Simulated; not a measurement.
# CH₂FNOSi: single points with varied inputs, part 2 of 2

Gaussian basis; the settings change from run to run.

**7. wB97X-V/def2-SVPD**

This run has coordinates scaled by 1.05, a point charge of -1.00 e beside it.

The input, in.yaml:

```yaml
crystal:
  periodic: [false, false, false]
  atoms:
    - {symbol: O, position_ang: [0.148618, -1.939407, 1.410118]}
    - {symbol: C, position_ang: [0.104859, -0.948047, 0.647355]}
    - {symbol: N, position_ang: [-0.315129, 0.432704, 0.772830]}
    - {symbol: Si, position_ang: [0.247140, 0.190023, -0.919309]}
    - {symbol: F, position_ang: [-0.890899, 0.255553, -2.134540]}
    - {symbol: H, position_ang: [-0.701446, 0.951707, 1.617938]}
    - {symbol: H, position_ang: [1.471012, 0.985962, -1.442375]}
basis:
  gaussian: {orbitals: def2-SVPD, point_charges: [{charge: -1.00, position_ang: [4.801, -0.835, 0.610]}]}
hamiltonian: {xc: {name: wB97X-V}}
output: {forces: true}
```

Started as:

```bash
dft run in.yaml --threads 2 --pin off --events-out ev --progress --plain --max-ram 4352MiB
```

The log of the run:

```text
Functional definition: wB97X-V
  name "wB97X-V"
  cite "Mardirossian & Head-Gordon, Phys. Chem. Chem. Phys. 16, 9904 (2014) doi:10.1039/C3CP54374A"
  cite "Becke, J. Chem. Phys. 107, 8554 (1997) doi:10.1063/1.475007"
  cite "Vydrov & Van Voorhis, J. Chem. Phys. 133, 244103 (2010) doi:10.1063/1.3521275"
  parameter omega = 0.3/bohr
  parameter cx = 0.167
  parameter cx1 = 0.603
  parameter cx2 = 1.194
  parameter css0 = 0.556
  parameter css1 = -0.257
  parameter cos0 = 1.219
  parameter cos1 = -1.850
  parameter b = 6.0
  parameter c = 0.01
  exchange = spin_sum(e_x_unif_sr(omega)*poly(b97_u_x, 1 - cx, cx1, cx2)) + cx*exact_x_sr(omega) + exact_x_lr(omega)
  correlation = spin_sum(e_c_pw_same_spin*poly(b97_u_same, css0, css1))
      + integral(e_c_pw_opposite_spin*poly(b97_u_opposite, cos0, cos1)) + vv10(b, c)
1079 factors; their error is unknown
425 factors; integrals over basis functions are off by at most 2.8e-5 eV
mean field evaluation 1: about -15183.7817 eV, gradient 5.8e1 eV
mean field evaluation 2: about -15179.2330 eV, gradient 8.0e1 eV
mean field evaluation 4: about -15190.2420 eV, gradient 4.1e0 eV
mean field evaluation 8: about -15190.2810 eV, gradient 9.7e-2 eV
mean field evaluation 16: about -15190.3156 eV, gradient 2.9e-4 eV
mean field -15190.31561633 eV, -558.2338025344 hartree, gradient 4.7e-5 eV, S^2 0.000000; 0 other end points of the search recorded, 0 dependent functions left out
the calculation of the forces begins
reference -15190.31561399 eV, -558.2338024482 hartree; 23, 23 occupied and 103, 103 virtual orbitals, 1079 factors
Total energy: -15190.31561399 eV, -558.2338024482 hartree
Atom 0 at     0.148618    -1.939407     1.410118 Å, force    -0.355791     3.687556    -2.778819 eV/Å
Atom 1 at     0.104859    -0.948047     0.647355 Å, force    -0.345852    -0.791992     1.746559 eV/Å
Atom 2 at    -0.315129     0.432704     0.772830 Å, force     0.153222    -1.428894     0.135093 eV/Å
Atom 3 at     0.247140     0.190023    -0.919309 Å, force     0.372281     0.039523     1.371945 eV/Å
Atom 4 at    -0.890899     0.255553    -2.134540 Å, force     0.536552    -0.059558     0.677324 eV/Å
Atom 5 at    -0.701446     0.951707     1.617938 Å, force     0.770142    -0.869152    -1.443742 eV/Å
Atom 6 at     1.471012     0.985962    -1.442375 Å, force    -1.050954    -0.672677     0.377617 eV/Å
Dipole moment:     0.372689     0.690498    -0.160624 e Å
```

Wall time 7 s (2 threads of Arm Neoverse V2, shared host).

Largest force 4.631 eV/Å, dipole 3.85 D.

**8. PBEsol/def2-mTZVPP**

Set apart from the defaults: charge +1, multiplicity 2, a point charge of 2.00 e beside it.

The input, in.yaml:

```yaml
crystal:
  periodic: [false, false, false]
  atoms:
    - {symbol: O, position_ang: [0.141541, -1.847054, 1.342969]}
    - {symbol: C, position_ang: [0.099865, -0.902902, 0.616529]}
    - {symbol: N, position_ang: [-0.300123, 0.412099, 0.736029]}
    - {symbol: Si, position_ang: [0.235371, 0.180974, -0.875533]}
    - {symbol: F, position_ang: [-0.848475, 0.243384, -2.032895]}
    - {symbol: H, position_ang: [-0.668044, 0.906388, 1.540893]}
    - {symbol: H, position_ang: [1.400963, 0.939011, -1.373691]}
basis:
  gaussian: {orbitals: def2-mTZVPP, point_charges: [{charge: 2.00, position_ang: [5.629, -0.164, -0.577]}]}
total_charge: 1
magnetization: {spin_polarized: true, initial_magnetization: 1}
hamiltonian: {xc: {name: PBEsol}}
```

Same command.

The log of the run:

```text
Functional definition: PBEsol
  name "PBEsol"
  cite "Perdew et al., Phys. Rev. Lett. 100, 136406 (2008) doi:10.1103/PhysRevLett.100.136406"
  cite "Perdew, Burke & Ernzerhof, Phys. Rev. Lett. 77, 3865 (1996) doi:10.1103/PhysRevLett.77.3865"
  parent pbesol
  exchange = pbesol_x
  correlation = pbesol_c
1001 factors; their error is unknown
mean field evaluation 1: about -15123.1595 eV, gradient 7.0e1 eV
mean field evaluation 2: about -15029.5792 eV, gradient 1.6e2 eV
mean field evaluation 4: about -15132.5901 eV, gradient 4.5e1 eV
mean field evaluation 8: about -15140.0771 eV, gradient 8.9e-1 eV
mean field evaluation 16: about -15140.0648 eV, gradient 4.4e-4 eV
mean field -15140.06482409 eV, -556.3871199807 hartree, gradient 3.0e-5 eV, S^2 0.752951; 1 other end points of the search recorded, 0 dependent functions left out
reference -15140.06485509 eV, -556.3871211201 hartree; 23, 22 occupied and 105, 106 virtual orbitals, 1001 factors
Total energy: -15140.06485509 eV, -556.3871211201 hartree
```

It took 2.4 s on 2 threads of Arm Neoverse V2, shared host.

⟨S²⟩ 0.753.

**9. r2SCAN50/6-31G***

This run has a point charge of 0.50 e beside it.

in.yaml: that of step 8 with these lines changed.

```diff
@@ -11,5 +11,3 @@
 basis:
-  gaussian: {orbitals: def2-mTZVPP, point_charges: [{charge: 2.00, position_ang: [5.629, -0.164, -0.577]}]}
-total_charge: 1
-magnetization: {spin_polarized: true, initial_magnetization: 1}
-hamiltonian: {xc: {name: PBEsol}}
+  gaussian: {orbitals: "6-31G*", point_charges: [{charge: 0.50, position_ang: [5.540, -0.509, 0.607]}]}
+hamiltonian: {xc: {name: r2SCAN50}}
```

Same command.

The log of the run:

```text
Functional definition: r2SCAN50
  name "r2SCAN50"
  cite "Bursch, Neugebauer, Ehlert & Grimme, J. Chem. Phys. 156, 134105 (2022) doi:10.1063/5.0086040"
  cite "Furness, Kaplan, Ning, Perdew & Sun, J. Phys. Chem. Lett. 11, 8208 (2020) doi:10.1021/acs.jpclett.0c02405"
  cite "Furness, Kaplan, Ning, Perdew & Sun, J. Phys. Chem. Lett. 11, 9248 (2020) doi:10.1021/acs.jpclett.0c03077"
  parent r2scan
  parameter a = 0.5
  parameter k0 = 0.174
  parameter k1 = 0.065
  parameter a1 = 4.9479
  exchange = (1 - a)*r2scan_x(k0 = k0, k1 = k1, a1 = a1) + a*exact_x
  correlation = r2scan_c
763 factors; integrals over basis functions are off by at most 1.0e-3 eV
mean field evaluation 1: about -15190.2787 eV, gradient 4.9e1 eV
mean field evaluation 2: about -15189.0214 eV, gradient 5.6e1 eV
mean field evaluation 4: about -15194.5656 eV, gradient 3.0e0 eV
mean field evaluation 8: about -15194.6218 eV, gradient 2.2e-1 eV
mean field evaluation 16: about -15194.6220 eV, gradient 5.1e-5 eV
mean field -15194.62199305 eV, -558.3920589597 hartree, gradient 1.5e-5 eV, S^2 0.000000; 0 other end points of the search recorded, 0 dependent functions left out
reference -15194.62199810 eV, -558.3920591455 hartree; 23, 23 occupied and 60, 60 virtual orbitals, 763 factors
Total energy: -15194.62199810 eV, -558.3920591455 hartree
```

Wall time 2 s (2 threads of Arm Neoverse V2, shared host).

**10. B97M-V/STO-3G**

This run has atoms shaken by 0.08 Å, a point charge of -1.00 e beside it, high accuracy.

The input, in.yaml:

```yaml
crystal:
  periodic: [false, false, false]
  atoms:
    - {symbol: O, position_ang: [0.006671, -1.823327, 1.349891]}
    - {symbol: C, position_ang: [0.012599, -0.861685, 0.599963]}
    - {symbol: N, position_ang: [-0.287690, 0.456152, 0.700602]}
    - {symbol: Si, position_ang: [0.266025, 0.179440, -0.781902]}
    - {symbol: F, position_ang: [-0.857511, 0.163319, -2.102801]}
    - {symbol: H, position_ang: [-0.707080, 0.840182, 1.575543]}
    - {symbol: H, position_ang: [1.391438, 0.970353, -1.292591]}
basis:
  gaussian: {orbitals: STO-3G, point_charges: [{charge: -1.00, position_ang: [5.702, 0.340, -0.875]}]}
hamiltonian: {xc: {name: B97M-V}}
accuracy: high
```

The command is unchanged.

The log of the run:

```text
Functional definition: B97M-V
  name "B97M-V"
  cite "Mardirossian & Head-Gordon, J. Chem. Phys. 142, 074111 (2015) doi:10.1063/1.4907719"
  cite "Becke, J. Chem. Phys. 107, 8554 (1997) doi:10.1063/1.475007"
  cite "Vydrov & Van Voorhis, J. Chem. Phys. 133, 244103 (2010) doi:10.1063/1.3521275"
  # Of w^i u^j: cxij and so on, Table III.
  parameter cx00 = 1.000
  parameter cx01 = 1.308
  parameter cx02 = 1.901
  parameter cx10 = 0.416
  parameter cx11 = 3.070
  parameter css00 = 1.000
  parameter css02 = -1.855
  parameter css10 = -5.668
  parameter css32 = -20.497
  parameter css42 = -20.364
  parameter cos00 = 1.000
  parameter cos01 = 1.573
  parameter cos03 = -6.298
  parameter cos10 = 2.535
  parameter cos32 = -6.427
  parameter b = 6.0
  parameter c = 0.01
  gx(w, u) = cx00 + cx01*u + cx02*u^2 + (cx10 + cx11*u)*w
  gss(w, u) = css00 + css02*u^2 + css10*w + (css32*w^3 + css42*w^4)*u^2
  gos(w, u) = cos00 + cos01*u + cos03*u^3 + cos10*w + cos32*w^3*u^2
  exchange = spin_sum(e_x_unif_s*gx(b97_w, b97_u_x))
  correlation = spin_sum(e_c_pw_mod_same_spin*gss(b97_w, b97_u_same))
      + integral(e_c_pw_mod_opposite_spin*gos(b97_w_opposite, b97_u_opposite)) + vv10(b, c)
635 factors; integrals over basis functions are off by at most 3.0e-8 eV
mean field evaluation 1: about -15003.3050 eV, gradient 3.5e1 eV
mean field evaluation 2: about -14970.4418 eV, gradient 1.2e2 eV
mean field evaluation 4: about -15007.1865 eV, gradient 8.9e0 eV
mean field evaluation 8: about -15007.3358 eV, gradient 2.1e-1 eV
mean field evaluation 16: about -15007.3360 eV, gradient 2.7e-6 eV
mean field -15007.33596774 eV, -551.5094244766 hartree, gradient 4.9e-8 eV, S^2 0.000000; 0 other end points of the search recorded, 0 dependent functions left out
reference -15007.33597046 eV, -551.5094245766 hartree; 23, 23 occupied and 8, 8 virtual orbitals, 635 factors
Total energy: -15007.33597046 eV, -551.5094245766 hartree
```

Wall time 17 s (2 threads of Arm Neoverse V2, shared host).

**11. All runs side by side**

| level | charge | multiplicity | geometry | functions | energy (eV) | time |
| --- | --- | --- | --- | --- | --- | --- |
| RPBE/x2c-TZVPPall | 0 | 3 | scaled | 194 | -15217.325 | 9.5 s |
| wB97M-V/def2-TZVPP | 0 | 1 | relaxed | 194 | -15203.019 | 7.5 s |
| HSE06/def2-SVP | 0 | 3 | relaxed | 84 | -15177.981 | 4.5 s |
| PBE0/cc-pVTZ | 1 | 2 | relaxed | 182 | -15184.750 | 4.4 s |
| SPW92/def2-TZVPD | 0 | 1 | relaxed | 215 | -15121.027 | 1.4 s |
| wB97X-V/def2-SVPD | 0 | 1 | scaled, point charge | 126 | -15190.316 | 7 s |
| PBEsol/def2-mTZVPP | 1 | 2 | relaxed, point charge | 128 | -15140.065 | 2.4 s |
| r2SCAN50/6-31G* | 0 | 1 | relaxed, point charge | 83 | -15194.622 | 2 s |
| B97M-V/STO-3G | 0 | 1 | shaken, point charge | 31 | -15007.336 | 17 s |

**12. What came out**

The summary covers parts 1 to 2.

| quantity | value |
| --- | --- |
| runs | 9 |
| quickest | SPW92/def2-TZVPD, 1.4 s |
| slowest | B97M-V/STO-3G, 17 s |
| spread of total energies, same state and geometry | 82.0 eV |

What this shows: B97M-V/STO-3G took 13 times as long as SPW92/def2-TZVPD. The jobs differ in tasks and options as well as level. Total energies at one charge and spin differ by 82 eV between levels, so only differences within one level mean anything.
